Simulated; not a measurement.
# LiTi2O4: one candidate structure, part 3 of 3

Aim: relax LiTi2O4 from this start, structure reported for this formula (Fd-3m, No. 227), and see where it ends.

DFT r2SCAN, scalar-relativistic, plane waves, PAW. Earlier steps stand in the parts before.

**4. The relaxation**

input.yaml reads:

```yaml
crystal:
  lattice:
    - [0.0, 4.1929169056, 4.1929169056]
    - [4.1929169056, 0.0, 4.1929169056]
    - [4.1929169056, 4.1929169056, 0.0]
  atoms:
    - { symbol: Li, position: [0.0, 0.0, 0.0] }
    - { symbol: Li, position: [0.25, 0.25, 0.25] }
    - { symbol: Ti, position: [0.625, 0.625, 0.625], spin: 0.22 }
    - { symbol: Ti, position: [0.125, 0.625, 0.625], spin: 0.22 }
    - { symbol: Ti, position: [0.625, 0.625, 0.125], spin: 0.22 }
    - { symbol: Ti, position: [0.625, 0.125, 0.625], spin: 0.22 }
    - { symbol: O, position: [0.3874512889, 0.3874512889, 0.3874512889] }
    - { symbol: O, position: [0.4123538667, 0.8625487111, 0.8625487111] }
    - { symbol: O, position: [0.3874512889, 0.3874512889, 0.8376461333] }
    - { symbol: O, position: [0.8625487111, 0.4123538667, 0.8625487111] }
    - { symbol: O, position: [0.8376461333, 0.3874512889, 0.3874512889] }
    - { symbol: O, position: [0.8625487111, 0.8625487111, 0.8625487111] }
    - { symbol: O, position: [0.3874512889, 0.8376461333, 0.3874512889] }
    - { symbol: O, position: [0.8625487111, 0.8625487111, 0.4123538667] }
basis:
  ecutwfc: 500
kpoints:
  mp_grid: { grid: [8, 8, 8] }
hamiltonian:
  xc: r2scan
scf:
  occupations: { method: gaussian, width: 0.1 }
output:
  forces: true
  stress: true
  eigenvalues: true
  populations: true
  write_density: true
  write_potential: true
  elf: true
  volumetric_format: npy
magnetization:
  spin_polarized: true
relax:
  adjacent_minimum: "off"
  f_tol: 0.01
  max_steps: 80
  cell: { stress_tol: 0.05 }
```

Run with:

```bash
dft run input.yaml --threads 1 --pin off --max-ram 2560MiB --backend cpu --events-out ev --progress --plain --runs-dir out
```

Log:

```text
Warning: RAYON_NUM_THREADS=1 ignored (pool sized by the plan → 1); use --threads N
Engine: dft, aarch64-unknown-linux-gnu
Pseudopotentials: kind: paw
Pseudopotential: Li, paw, valence charge 3, recommended cutoff 500 eV (meta_gga), Li.paw
Pseudopotential: Ti, paw, valence charge 12, recommended cutoff 500 eV (meta_gga), Ti.paw
Pseudopotential: O, paw, valence charge 6, recommended cutoff 500 eV (meta_gga), O.paw
Functional definition: r2SCAN
  parameter k0 = 0.174
  parameter k1 = 0.065
  parameter a1 = 4.9479
  exchange = r2scan_x(k0 = k0, k1 = k1, a1 = a1)
  correlation = r2scan_c
Crystal: 14 atoms, lattice volume = 147.428 Å³
Basis set: ecut = 500 eV, 3719 PW (Γ), exchange–correlation on 180×180×180 points (64 copies of the dense FFT grid, shifted against one another)
Bands: 66, of which v1, the nominal top of the filled ones, is band 51 counted from 1 (50 counted from 0)
Symmetry: 48 space group operations
Space group: Fd-3m (ITA 227), of the structure as read, at distance tolerance 5.3e-5 Å
Magnetic group: BNS 227.128 (UNI 1630), of the structure as read, at distance tolerance 5.3e-5 Å
k-points: 29 of 512
Non-local potential: Li, projectors of the file, l = 0: 3, l = 1: 2, l = 2: 1
Non-local potential: Ti, projectors of the file, l = 0: 3, l = 1: 2, l = 2: 3, l = 3: 1
Non-local potential: O, projectors of the file, l = 0: 2, l = 1: 2, l = 2: 1
PAW form: soft (Blöchl's): semilocal exchange-correlation on the pseudo side does not see the compensation charge
PAW frozen core: Ti, regenerated for the run's functional (the file was generated under x = pbe(κ = 0.804, μ = 0.2195149727645171), c = pbe(β = 0.06672455060314922))
PAW frozen core: O, regenerated for the run's functional (the file was generated under x = pbe(κ = 0.804, μ = 0.2195149727645171), c = pbe(β = 0.06672455060314922))
PAW one-centre angular grid: Li, 302 points (default); XC on 327 of its mesh's 2665 points in the sphere
PAW one-centre angular grid: Ti, 590 points (default); XC on 160 Gauss nodes
PAW one-centre angular grid: O, 302 points (default); XC on 160 Gauss nodes
Initial density: superposition of atomic densities (chi_scale 0.1, normalization cell, long waves kept (reshape's long-wave potential 0.05 eV rms))
Starting moments: Σ|m| = 0.88 μB on 4 of 14 sites
Initial wavefunctions: pseudopotential atomic-orbital guess
Functional: x = r2scan, c = r2scan; τ floored in thin density (d = 2e-4 eV/Å³)
SCF iter   1: F=—  HF=-14999.208188 eV  |F-HF|=—  |Δ(HF+E_count)|=         —  Δρ=2.76e-2 (↑2.68e-2 ↓2.76e-2)  dr2=5.08e0  dr2_τ=2.46e-1  dr2_m=1.01e-2  M=0.725 μB ∫|m|=0.800 μB  β_m=1.00  ethr=3.10e-3  ⟨swp⟩=5.7  Hψ=14491  notcnv=0
Mixer restart at iter 1: flushing history
preconditioner: auto → Kerker (q_TF=auto, 2.566 Å⁻¹)  [metal: Δε(μ)=0.056 eV  Ē_g=11.337 eV  σ=0.100 eV  W_gap=0.31  n_scr=50 (ndim 8)  ℏωp=24.8 eV  f_vac=0.000  D(μ)=4.89/eV (n_scr^D=26)]
spin=Collinear: Kerker preconditioning applied to the charge; magnetization (m = ρ↑ − ρ↓) channel mixes plain (no charge-response kernel on spin).
SCF iter   2: F=—  HF=-14999.045458 eV  |F-HF|=—  |Δ(HF+E_count)|=   1.63e-1  Δρ=2.10e-2 (↑2.10e-2 ↓2.05e-2)  dr2=3.17e0  dr2_τ=2.55e-2  dr2_m=1.71e-3  M=0.824 μB ∫|m|=0.865 μB  β_m=0.45  ethr=3.10e-3  ⟨swp⟩=2.0  Hψ=4895  notcnv=0  defer=340  κ⁻¹=1.0e0(r=1)
SCF iter   3: F=—  HF=-14999.109013 eV  |F-HF|=—  |Δ(HF+E_count)|=   6.36e-2  Δρ=1.32e-2 (↑1.32e-2 ↓1.24e-2)  dr2=1.45e0  dr2_τ=9.77e-3  dr2_m=3.29e-3  M=0.926 μB ∫|m|=0.958 μB  β_m=1.00  ethr=3.10e-3  ⟨swp⟩=2.0  Hψ=4317  notcnv=0  defer=340  κ⁻¹=1.8e-1(r=2)
SCF iter   4: F=—  HF=-14999.145261 eV  |F-HF|=—  |Δ(HF+E_count)|=   3.62e-2  Δρ=6.59e-3 (↑6.59e-3 ↓6.43e-3)  dr2=5.16e-1  dr2_τ=2.80e-3  dr2_m=3.50e-4  M=0.971 μB ∫|m|=1.011 μB  β_m=0.89  ethr=1.42e-3  ⟨swp⟩=2.2  Hψ=5456  notcnv=0  defer=340  κ⁻¹=4.6e-2(r=3)
[... 33 lines left out ...]
Free energy (F): -14999.107148 eV
Harris-Foulkes:  -14999.107148 eV  (|F-HF|=2.55e-11)
Internal energy: -14999.084920 eV  (E = F + TS)
E sigma→0 (E₀):  -14999.096034 eV
Entropy (-TS):   -0.022228 eV (-1.588 meV/atom)
Fermi energy:    10.466462 eV
--- Per-component energies (eV) ---
  E_band       = -1102.866125
  E_kinetic    = 2556.059432
  E_local      = -7776.457891  (includes V_loc(G=0)·N_el)
  E_nonlocal   = 327.364264
  E_hartree    = 3076.923104
  E_xc         = -989.440837
  E_vxc        = -1420.921153  (∫ρ·V_xc dr)
  E_paw        = -5544.036295  (= ΣΔE_a)
  E_vpaw       = -1036.593802  (= ΣTr[D̂ρ^β])
  E_aug_tail   = 0.008670  (compensation charges beyond the density's cutoff)
  E_vtau       = 93.828353  (kinetic-family band-sum trace: ∫τ·v_τ [+ j·A + Jᵃ·Aᵃ] dr)
  E_ewald      = -6648.236013
  E_core_change = -1.269356  (= ΣΔE_core)
  E_smearing   = -0.022228  (= −TS)
  E_closure    = -0.000000  (closes the sum)
  Σ components = -14999.107148   (vs F -14999.107148, Δ=0.00e0)
--- Forces (eV/Å), atoms counted from 1 ---
  atom   1  Li     0.00000000     0.00000000     0.00000000
  atom   2  Li    -0.00000000    -0.00000000    -0.00000000
  atom   3  Ti    -0.00000000     0.00000000     0.00000000
  atom   4  Ti    -0.00000000     0.00000000    -0.00000000
  atom   5  Ti    -0.00000000    -0.00000000     0.00000000
  atom   6  Ti    -0.00000000     0.00000000    -0.00000000
  atom   7  O     -0.00048369    -0.00048369    -0.00048369
  atom   8  O      0.00048369    -0.00048369    -0.00048369
  atom   9  O      0.00048369     0.00048369    -0.00048369
  atom  10  O     -0.00048369     0.00048369    -0.00048369
  atom  11  O     -0.00048369     0.00048369     0.00048369
  atom  12  O      0.00048369     0.00048369     0.00048369
  atom  13  O      0.00048369    -0.00048369     0.00048369
  atom  14  O     -0.00048369    -0.00048369     0.00048369
  max |Σ_I F_I| component: 1.21e-17 eV/Å
--- Stress (GPa, compression-positive) ---
        0.017960       0.000000      -0.000000
        0.000000       0.017960       0.000000
       -0.000000       0.000000       0.017960
  P = ⅓ Tr σ = 0.0180 GPa (0.180 kbar)
--- Band table (eV; the first three rows and the last of 58) ---
[... 4 lines left out ...]
--- Relaxed structure (2 steps of the walk, 2 accepted, 1 SCFs on fresh bases) ---
  F+E_penalty+E_count = -14999.10714789 eV   max|allowed force component| = 4.837e-4 eV/Å   (the final SCF, on the basis selected at the relaxed cell)
  cell:  # Å, volume = 147.4544 Å³
    - [-1.393265790244888e-36, 4.193170724407982, 4.193170724407982]
    - [4.193170724407982, 5.573063160979551e-36, 4.193170724407982]
    - [4.193170724407982, 4.193170724407982, 1.99037970034984e-37]
  atoms:
    - { symbol: Li, position: [1.3708174285489854e-22, 7.214828571312387e-24, -9.379277142703522e-23] }
    - { symbol: Li, position: [0.25, 0.25, 0.25] }
    - { symbol: Ti, position: [0.6250000000000001, 0.6250000000000001, 0.6250000000000001] }
    - { symbol: Ti, position: [0.125, 0.6250000000000001, 0.6250000000000002] }
    - { symbol: Ti, position: [0.6250000000000001, 0.6250000000000001, 0.125] }
    - { symbol: Ti, position: [0.6250000000000001, 0.125, 0.6250000000000002] }
    - { symbol: O, position: [0.3874505370862318, 0.3874505370862318, 0.3874505370862318] }
    - { symbol: O, position: [0.41235161125869524, 0.8625494629137683, 0.8625494629137682] }
    - { symbol: O, position: [0.3874505370862318, 0.3874505370862318, 0.8376483887413049] }
    - { symbol: O, position: [0.8625494629137683, 0.41235161125869524, 0.8625494629137682] }
    - { symbol: O, position: [0.8376483887413049, 0.3874505370862318, 0.38745053708623167] }
    - { symbol: O, position: [0.8625494629137683, 0.8625494629137683, 0.8625494629137683] }
    - { symbol: O, position: [0.3874505370862318, 0.8376483887413049, 0.38745053708623167] }
    - { symbol: O, position: [0.8625494629137683, 0.8625494629137683, 0.41235161125869524] }
--- Löwdin populations: 14 sites ---
  site symbol       q [e]    m [muB]
     0     Li      2.2652     0.0007
     1     Li      2.2652     0.0007
     2     Ti     10.7049     0.2774
     3     Ti     10.7049     0.2774
     4     Ti     10.7049     0.2774
     5     Ti     10.7049     0.2774
     6      O      6.7794    -0.0032
     7      O      6.7794    -0.0032
     8      O      6.7794    -0.0032
     9      O      6.7794    -0.0032
    10      O      6.7794    -0.0032
    11      O      6.7794    -0.0032
    12      O      6.7794    -0.0032
    13      O      6.7794    -0.0032
  spilling = 0.004067 (of n_electrons = 102.000000)
```

Wall time 5.5 min (1 thread of Arm Neoverse V2, shared host); peak memory 1.1 GiB.

Relaxation path:

| step | energy from step 1 (eV/cell) | largest force component (eV/Å) | pressure (GPa) | volume (Å³) |
| --- | --- | --- | --- | --- |
| 1 | 0.0000 | 0.0019 | 0.05 | 147.43 |
| 2 | 0.0000 | 0.0005 | 0.02 | 147.45 |
| 3 | 0.0000 | 0.0005 | 0.02 | 147.45 |

Step 1 is the start. Step 3 repeats the geometry before it on a plane-wave basis chosen anew for that cell, so its energy need not be comparable with the rows above.

|  | before | after | change |
| --- | --- | --- | --- |
| a (Å) | 5.930 | 5.930 | 0.0 % |
| b (Å) | 5.930 | 5.930 | 0.0 % |
| c (Å) | 5.930 | 5.930 | 0.0 % |
| volume (Å³/atom) | 10.53 | 10.53 | 0.0 % |
| shortest distance (Å) | 1.996 | 1.997 | 0.0 % |
| space group (0.01 Å) | Fd-3m | Fd-3m | same |

The run keeps the 48 symmetry operations of the start, so it could not have lowered the symmetry.

Site by site:

```csv
atom,moment in the atom's sphere (μB),Löwdin electrons
Li1,0.00,2.27
Li2,0.00,2.27
Ti3,0.19,10.70
Ti4,0.19,10.70
Ti5,0.19,10.70
Ti6,0.19,10.70
O7,0.00,6.78
O8,0.00,6.78
O9,0.00,6.78
O10,0.00,6.78
O11,0.00,6.78
O12,0.00,6.78
O13,0.00,6.78
O14,0.00,6.78
```

The Löwdin counts miss 0.41 of the 102 electrons, which the atomic orbitals do not span, so they are no charges.

Density in a lattice plane of the grid's cell (edges 5.93 and 5.93 Å, at 0.412 of the third edge), which holds O.

Ten even steps from ' ' (0.04 e/Å³) to '@' (7.00 e/Å³):
```
            ..::::..              ..::==++--..  
            ..==**++--..          ..--**@@%%==..
..          ..==%%@@##--..          ..++%%@@##--
..            ::**%%%%++::            ::==##**==
..            ..::==++==::..            ..::::::
                  ........                      
                                                
                                                
                                                
            ..::::..              ..::::..      
            ..==**++--..          ::==**++::..  
            ..==%%@@##--..        ::++%%@@**::  
              ::++%%%%++::        ..--**@@%%==..
                ..==++==::..        ..::==++--..
                  ........              ........
                                                
                                                
                                                
                                                
                                    ......      
```
Columns run along the first of these edges and rows up along the second, over one cell in 24 and 20 even steps from the bottom left corner. Atoms in the plane (fractional): O at (0.39, 0.39), O at (0.39, 0.84), O at (0.86, 0.86), O at (0.84, 0.39).

ELF in the same plane.

Ten even steps from ' ' (0.01) to '@' (0.84):
```
==..  ..++%%@@@@@@@@%%**--    ::**%%@@@@@@@@@@##
##--  ..==%%@@@@%%@@@@@@**::  ..++%%@@%%++**@@@@
@@++..  ..**@@@@##++##@@%%++..  ::**@@@@**==##@@
@@**::    ::##@@%%++++%%@@**::    ::**@@@@%%%%@@
@@**::      ::**@@@@%%@@@@##--..    ::++%%@@@@@@
%%++::        ::**%%@@@@@@**--....    ..==##%%%%
==::..          ..--++****==::..          ::==++
..        ..............::..............      ..
      ..::==******++--..    ..::++****++==--..  
      ..++%%@@@@@@@@##==..  ..==##@@@@@@@@%%++::
::    ..++%%@@@@%%%%@@%%++::..==%%@@%%%%%%@@%%**
**::    ==%%@@@@**==**@@%%==..::##@@%%++==%%@@@@
%%==    ..++%%@@@@****%%@@**::..--##@@##++##@@@@
@@++..    ..**@@@@@@@@@@@@##--..  --##@@@@@@@@@@
%%++..      ..++%%@@@@@@@@**--..  ..::**@@@@@@@@
##==..          --**%%%%##++::        ..==##%%%%
--::              ..--==--::..            ..--==
                                  ......        
        ::========::..        ..--==++++==--..  
      ..++##%%@@%%##++::      --**%%@@@@@@%%**--
```
Columns run along the first of these edges and rows up along the second, over one cell in 24 and 20 even steps from the bottom left corner. Atoms in the plane (fractional): O at (0.39, 0.39), O at (0.39, 0.84), O at (0.86, 0.86), O at (0.84, 0.39).

Both are smooth fields of the valence electrons: close to the nuclei they are not physical.

Spin density (up less down) in a lattice plane of the grid's cell (edges 5.93 and 5.93 Å, at 0.412 of the third edge), which holds O.

Values in e/Å³, 12 rows by 12 columns:
```
 0.00  0.00  0.00  0.00  0.00  0.00  0.00  0.00  0.00  0.00  0.00  0.00
 0.00  0.01  0.01  0.00  0.00  0.00  0.00  0.01  0.01  0.00  0.00  0.00
 0.00  0.01  0.02  0.01  0.00 -0.01  0.00  0.01  0.02  0.01  0.00  0.00
 0.00  0.01  0.02  0.02  0.00  0.00  0.00  0.00  0.02  0.02  0.01  0.00
 0.00  0.00  0.01  0.01  0.00  0.00  0.00  0.00  0.00  0.01  0.01  0.00
 0.00  0.00  0.00  0.00  0.00  0.00  0.00  0.00  0.00  0.00  0.00  0.00
 0.00  0.00  0.00  0.00  0.00 -0.01  0.00  0.00  0.00 -0.01  0.00  0.00
 0.00  0.00  0.00  0.00  0.00  0.00  0.00  0.00  0.00  0.00  0.00  0.00
 0.00  0.00  0.00  0.00  0.00  0.00  0.00  0.01  0.02  0.01  0.00  0.00
 0.00  0.00  0.00  0.00  0.00  0.00  0.00  0.01  0.02  0.02  0.01  0.00
 0.00  0.00  0.00  0.00  0.00  0.00  0.00  0.00  0.01  0.01  0.01  0.00
 0.00  0.00  0.00  0.00  0.00  0.00  0.00  0.00  0.00  0.00  0.00  0.00
```
Columns run along the first of these edges and rows up along the second, over one cell in 12 and 12 even steps from the bottom left corner. Atoms in the plane (fractional): O at (0.39, 0.39), O at (0.39, 0.84), O at (0.86, 0.86), O at (0.84, 0.39).

Outside the cores ELF peaks at 0.86 in the shell around O, 0.6 Å from O.

**5. Results**

The summary covers parts 1 to 3. Changes of volume or cell count from the first structure of part 1.

Formation energies count from the elements, computed with the same settings in runs not shown here.

| quantity | value |
| --- | --- |
| cell (conventional) | a = 8.386 Å, b = 8.386 Å, c = 8.386 Å, α = 90.00°, β = 90.00°, γ = 90.00° |
| space group | Fd-3m (No. 227) |
| volume | 10.53 Å³/atom |
| gap on the mesh | none (metal) |
| formation energy from the elements | -3.106 eV/atom |
| largest moment | 0.19 μB |

The space group stayed Fd-3m, and from the first guess the volume went from 10.55 to 10.53 Å³/atom. With -3.11 eV/atom it lies under the elements, which doesn't yet make it stable against other compounds of them. The magnetic state reached may not be the lowest one. The small moment in this metal comes from r2SCAN alone, which enlarges such moments; no other functional was run here.
